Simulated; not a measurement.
# CH4AlBOSi: single points with varied inputs, part 2 of 2

Gaussian basis; the settings change from run to run. Earlier steps stand in the parts before.

**6. SVWN5/aug-cc-pVDZ**

This run has the search for lower states set to light.

in.yaml reads:

```yaml
crystal:
  periodic: [false, false, false]
  atoms:
    - {symbol: O, position_ang: [1.432481, 2.239859, -0.043633]}
    - {symbol: C, position_ang: [0.826026, 1.222448, -0.062025]}
    - {symbol: Si, position_ang: [0.799219, -0.381247, -1.017966]}
    - {symbol: B, position_ang: [-0.547179, -1.471413, -0.345125]}
    - {symbol: Al, position_ang: [-1.218718, -0.222521, 1.087684]}
    - {symbol: H, position_ang: [-0.072863, 1.169800, 0.801732]}
    - {symbol: H, position_ang: [1.850494, -0.385030, -2.068403]}
    - {symbol: H, position_ang: [-0.899977, -2.561154, -0.661560]}
    - {symbol: H, position_ang: [-2.081084, 0.343160, 2.292296]}
basis:
  gaussian: {orbitals: aug-cc-pVDZ}
hamiltonian: {xc: {name: SVWN5}}
scf: {lower_state_search: light}
```

The run is started by

```
> dft run in.yaml --threads 2 --pin off --events-out ev --progress --plain --max-ram 4352MiB
```

The log of the run:

```text
Functional definition: SVWN5
  name "SVWN5"
  cite "Dirac, Proc. Camb. Phil. Soc. 26, 376 (1930) doi:10.1017/S0305004100016108"
  cite "Slater, Phys. Rev. 81, 385 (1951) doi:10.1103/PhysRev.81.385"
  cite "Vosko, Wilk & Nusair, Can. J. Phys. 58, 1200 (1980) doi:10.1139/p80-159"
  exchange = slater_x
  correlation = vwn5_c
1493 factors; their error is unknown
mean field evaluation 1: about -18192.1830 eV, gradient 6.6e1 eV
mean field evaluation 2: about -18117.9406 eV, gradient 1.3e2 eV
mean field evaluation 4: about -18202.2562 eV, gradient 3.7e1 eV
mean field evaluation 8: about -18205.6787 eV, gradient 1.7e0 eV
mean field evaluation 16: about -18205.6193 eV, gradient 1.2e-3 eV
mean field -18205.61929145 eV, -669.0441687489 hartree, gradient 8.0e-5 eV, S^2 0.000000; 0 other end points of the search recorded, 0 dependent functions left out
reference -18205.61937967 eV, -669.0441719908 hartree; 25, 25 occupied and 134, 134 virtual orbitals, 1493 factors
Total energy: -18205.61937967 eV, -669.0441719908 hartree
```

It took 1.6 s on 2 threads of Arm Neoverse V2, shared host.

**7. PBE0-DH/pcseg-2**

Set apart from the defaults: a grid of angular degree 47.

Changes to in.yaml since step 6:

```diff
@@ -13,4 +13,3 @@
 basis:
-  gaussian: {orbitals: aug-cc-pVDZ}
-hamiltonian: {xc: {name: SVWN5}}
-scf: {lower_state_search: light}
+  gaussian: {orbitals: pcseg-2, final_grid: {core_spheres: 20, valence_spheres: 16, degree: 47}}
+hamiltonian: {xc: {name: PBE0-DH}}
```

The command is unchanged.

The log of the run (excerpt; [...] marks lines left out):

```text
Functional definition: PBE0-DH
  name "PBE0-DH"
  cite "Brémond & Adamo, J. Chem. Phys. 135, 024106 (2011) doi:10.1063/1.3604569"
  cite "Perdew, Burke & Ernzerhof, Phys. Rev. Lett. 77, 3865 (1996) doi:10.1103/PhysRevLett.77.3865"
[...]
1308 factors; integrals over basis functions are off by at most 9.5e-4 eV
[...]
mean field -18283.83644243 eV, -671.9185960297 hartree, gradient 1.7e-6 eV, S^2 0.000000; 0 other end points of the search recorded, 0 dependent functions left out
13 core orbitals not correlated: weight in the atoms' cores, before any rotation towards them, 1.000 or more for the frozen orbitals, at most 0.000 for the correlated occupied ones
reference -18283.83646995 eV, -671.9185970413 hartree; 12, 12 occupied and 189, 189 virtual orbitals, 1308 factors
second order -23.66100044 eV of doubles, -0.00000000 eV of singles
Total energy: -18286.79409501 eV, -672.0272877573 hartree
```

Wall time 10 s (2 threads of Arm Neoverse V2, shared host); peak memory 0.51 GiB.

**8. revPBE/x2c-TZVPPall**

Options: atoms shaken by 0.08 Å, a grid of angular degree 11, finite nuclei, high accuracy, the search for lower states set to light.

in.yaml reads:

```yaml
crystal:
  periodic: [false, false, false]
  atoms:
    - {symbol: O, position_ang: [1.449515, 2.303289, -0.064055]}
    - {symbol: C, position_ang: [0.875582, 1.103734, -0.148453]}
    - {symbol: Si, position_ang: [0.842985, -0.462090, -0.983636]}
    - {symbol: B, position_ang: [-0.432960, -1.503494, -0.341054]}
    - {symbol: Al, position_ang: [-1.301804, -0.139688, 1.123636]}
    - {symbol: H, position_ang: [-0.139861, 1.109154, 0.867437]}
    - {symbol: H, position_ang: [1.983079, -0.242363, -1.921209]}
    - {symbol: H, position_ang: [-0.863835, -2.447693, -0.720411]}
    - {symbol: H, position_ang: [-2.239614, 0.376280, 2.459806]}
basis:
  gaussian: {orbitals: x2c-TZVPPall, final_grid: {core_spheres: 5, valence_spheres: 4, degree: 11}, nuclear_model: gaussian}
hamiltonian: {xc: {name: revPBE}}
accuracy: high
scf: {lower_state_search: light}
output: {forces: true}
```

The command is unchanged.

The log of the run (excerpt; [...] marks lines left out):

```text
Functional definition: revPBE
  name "revPBE"
  cite "Zhang & Yang, Phys. Rev. Lett. 80, 890 (1998) doi:10.1103/PhysRevLett.80.890"
  cite "Perdew, Burke & Ernzerhof, Phys. Rev. Lett. 77, 3865 (1996) doi:10.1103/PhysRevLett.77.3865"
[...]
3984 factors; integrals over basis functions are off by at most 4.5e-8 eV
[...]
mean field -18324.89018220 eV, -673.4272931390 hartree, gradient 2.9e-8 eV, S^2 0.000000; 0 other end points of the search recorded, 0 dependent functions left out
[...]
reference -18324.89018972 eV, -673.4272934154 hartree; 25, 25 occupied and 208, 208 virtual orbitals, 3984 factors
Total energy: -18324.89018972 eV, -673.4272934154 hartree
Relativity: scalar
Atom 0 at     1.449515     2.303289    -0.064055 Å, force    -2.908310    -6.525810    -0.731600 eV/Å
Atom 1 at     0.875582     1.103734    -0.148453 Å, force     2.295692     8.466084     2.479742 eV/Å
Atom 2 at     0.842985    -0.462090    -0.983636 Å, force     2.002741     0.683161    -1.517121 eV/Å
Atom 3 at    -0.432960    -1.503494    -0.341054 Å, force    -1.775424     1.029146     2.141965 eV/Å
Atom 4 at    -1.301804    -0.139688     1.123636 Å, force     0.135092    -0.388553     0.159847 eV/Å
Atom 5 at    -0.139861     1.109154     0.867437 Å, force     0.653418    -0.040138    -0.663882 eV/Å
Atom 6 at     1.983079    -0.242363    -1.921209 Å, force     0.040851    -0.430222    -0.246541 eV/Å
Atom 7 at    -0.863835    -2.447693    -0.720411 Å, force    -0.916853    -2.399893    -0.719041 eV/Å
Atom 8 at    -2.239614     0.376280     2.459806 Å, force     0.472793    -0.393775    -0.903368 eV/Å
Dipole moment:    -0.337707    -0.326470     0.078957 e Å
```

Run time: 16 s. Hardware: 2 threads of Arm Neoverse V2, shared host; peak memory 1.2 GiB.

Largest force 9.116 eV/Å, dipole 2.29 D.

**9. SPW92/pcseg-2**

Set apart from the defaults: charge +1, multiplicity 2.

in.yaml reads:

```yaml
crystal:
  periodic: [false, false, false]
  atoms:
    - {symbol: O, position_ang: [1.432481, 2.239859, -0.043633]}
    - {symbol: C, position_ang: [0.826026, 1.222448, -0.062025]}
    - {symbol: Si, position_ang: [0.799219, -0.381247, -1.017966]}
    - {symbol: B, position_ang: [-0.547179, -1.471413, -0.345125]}
    - {symbol: Al, position_ang: [-1.218718, -0.222521, 1.087684]}
    - {symbol: H, position_ang: [-0.072863, 1.169800, 0.801732]}
    - {symbol: H, position_ang: [1.850494, -0.385030, -2.068403]}
    - {symbol: H, position_ang: [-0.899977, -2.561154, -0.661560]}
    - {symbol: H, position_ang: [-2.081084, 0.343160, 2.292296]}
basis:
  gaussian: {orbitals: pcseg-2}
total_charge: 1
magnetization: {spin_polarized: true, initial_magnetization: 1}
hamiltonian: {xc: {name: SPW92}}
```

The command is unchanged.

The log of the run:

```text
Functional definition: SPW92
  name "SPW92"
  cite "Dirac, Proc. Camb. Phil. Soc. 26, 376 (1930) doi:10.1017/S0305004100016108"
  cite "Slater, Phys. Rev. 81, 385 (1951) doi:10.1103/PhysRev.81.385"
  cite "Perdew & Wang, Phys. Rev. B 45, 13244 (1992) doi:10.1103/PhysRevB.45.13244"
  exchange = slater_x
  correlation = pw_c
1218 factors; their error is unknown
mean field evaluation 1: about -18159.0934 eV, gradient 8.5e1 eV
mean field evaluation 2: about -17622.0113 eV, gradient 2.2e2 eV
mean field evaluation 4: about -18154.0983 eV, gradient 8.4e1 eV
mean field evaluation 8: about -18198.8630 eV, gradient 2.9e0 eV
mean field evaluation 16: about -18198.8495 eV, gradient 4.0e-3 eV
mean field evaluation 32: about -18198.1213 eV, gradient 5.6e0 eV
mean field -18198.84946341 eV, -668.7953821572 hartree, gradient 3.9e-5 eV, S^2 0.751525; 6 other end points of the search recorded, 0 dependent functions left out
reference -18198.84951598 eV, -668.7953840889 hartree; 25, 24 occupied and 189, 190 virtual orbitals, 1218 factors
Total energy: -18198.84951598 eV, -668.7953840889 hartree
```

Wall time 5.5 s (2 threads of Arm Neoverse V2, shared host).

⟨S²⟩ 0.752.

**10. B3LYP/ANO-RCC-VTZP**

Options: high accuracy.

Changes to in.yaml since step 9:

```diff
@@ -13,5 +13,4 @@
 basis:
-  gaussian: {orbitals: pcseg-2}
-total_charge: 1
-magnetization: {spin_polarized: true, initial_magnetization: 1}
-hamiltonian: {xc: {name: SPW92}}
+  gaussian: {orbitals: ANO-RCC-VTZP}
+hamiltonian: {xc: {name: B3LYP}}
+accuracy: high
```

Launched as before.

The log of the run (excerpt; [...] marks lines left out):

```text
Functional definition: B3LYP
  name "B3LYP"
  cite "Stephens, Devlin, Chabalowski & Frisch, J. Phys. Chem. 98, 11623 (1994) doi:10.1021/j100096a001"
  cite "Becke, Phys. Rev. A 38, 3098 (1988) doi:10.1103/PhysRevA.38.3098"
  cite "Lee, Yang & Parr, Phys. Rev. B 37, 785 (1988) doi:10.1103/PhysRevB.37.785"
  cite "Vosko, Wilk & Nusair, Can. J. Phys. 58, 1200 (1980) doi:10.1139/p80-159"
[...]
4001 factors; integrals over basis functions are off by at most 3.2e-9 eV
[...]
mean field -18331.49754425 eV, -673.6701092158 hartree, gradient 3.4e-8 eV, S^2 0.000000; 0 other end points of the search recorded, 0 dependent functions left out
reference -18331.49759174 eV, -673.6701109610 hartree; 25, 25 occupied and 189, 189 virtual orbitals, 4001 factors
Total energy: -18331.49759174 eV, -673.6701109610 hartree
Relativity: scalar
```

It took 1.7 min on 2 threads of Arm Neoverse V2, shared host; peak memory 1.5 GiB.

**11. All runs side by side**

```csv
level,charge,multiplicity,geometry,functions,energy (eV),time
wB97X/ANO-RCC-VTZP,0,1,shaken,214,-18328.384,31 s
r2SCAN50/def2-mTZVPP,0,1,"relaxed, point charge",131,-18293.449,10 s
B2GP-PLYP/6-31G*,1,2,"relaxed, point charge",91,-18296.753,15 s
PBE-QIDH/def2-mTZVPP,0,1,scaled,131,-18280.606,24 s
SVWN5/aug-cc-pVDZ,0,1,relaxed,159,-18205.619,1.6 s
PBE0-DH/pcseg-2,0,1,relaxed,214,-18286.794,10 s
revPBE/x2c-TZVPPall,0,1,shaken,233,-18324.890,16 s
SPW92/pcseg-2,1,2,relaxed,214,-18198.850,5.5 s
B3LYP/ANO-RCC-VTZP,0,1,relaxed,214,-18331.498,1.7 min
```

**12. Outcome**

The summary covers parts 1 to 2.

| quantity | value |
| --- | --- |
| runs | 9 |
| quickest | SVWN5/aug-cc-pVDZ, 1.6 s |
| slowest | B3LYP/ANO-RCC-VTZP, 1.7 min |
| spread of total energies, same state and geometry | 125.9 eV |

In words: Run time spans a factor of 63, from SVWN5/aug-cc-pVDZ to B3LYP/ANO-RCC-VTZP. The jobs differ in tasks and options as well as level. Total energies at one charge and spin differ by 126 eV between levels, so only differences within one level mean anything. Some of these runs are scalar-relativistic and others not, which shifts the totals of all-electron atoms past neon by eV; core potentials, where a basis has them, take the core out of the total altogether.
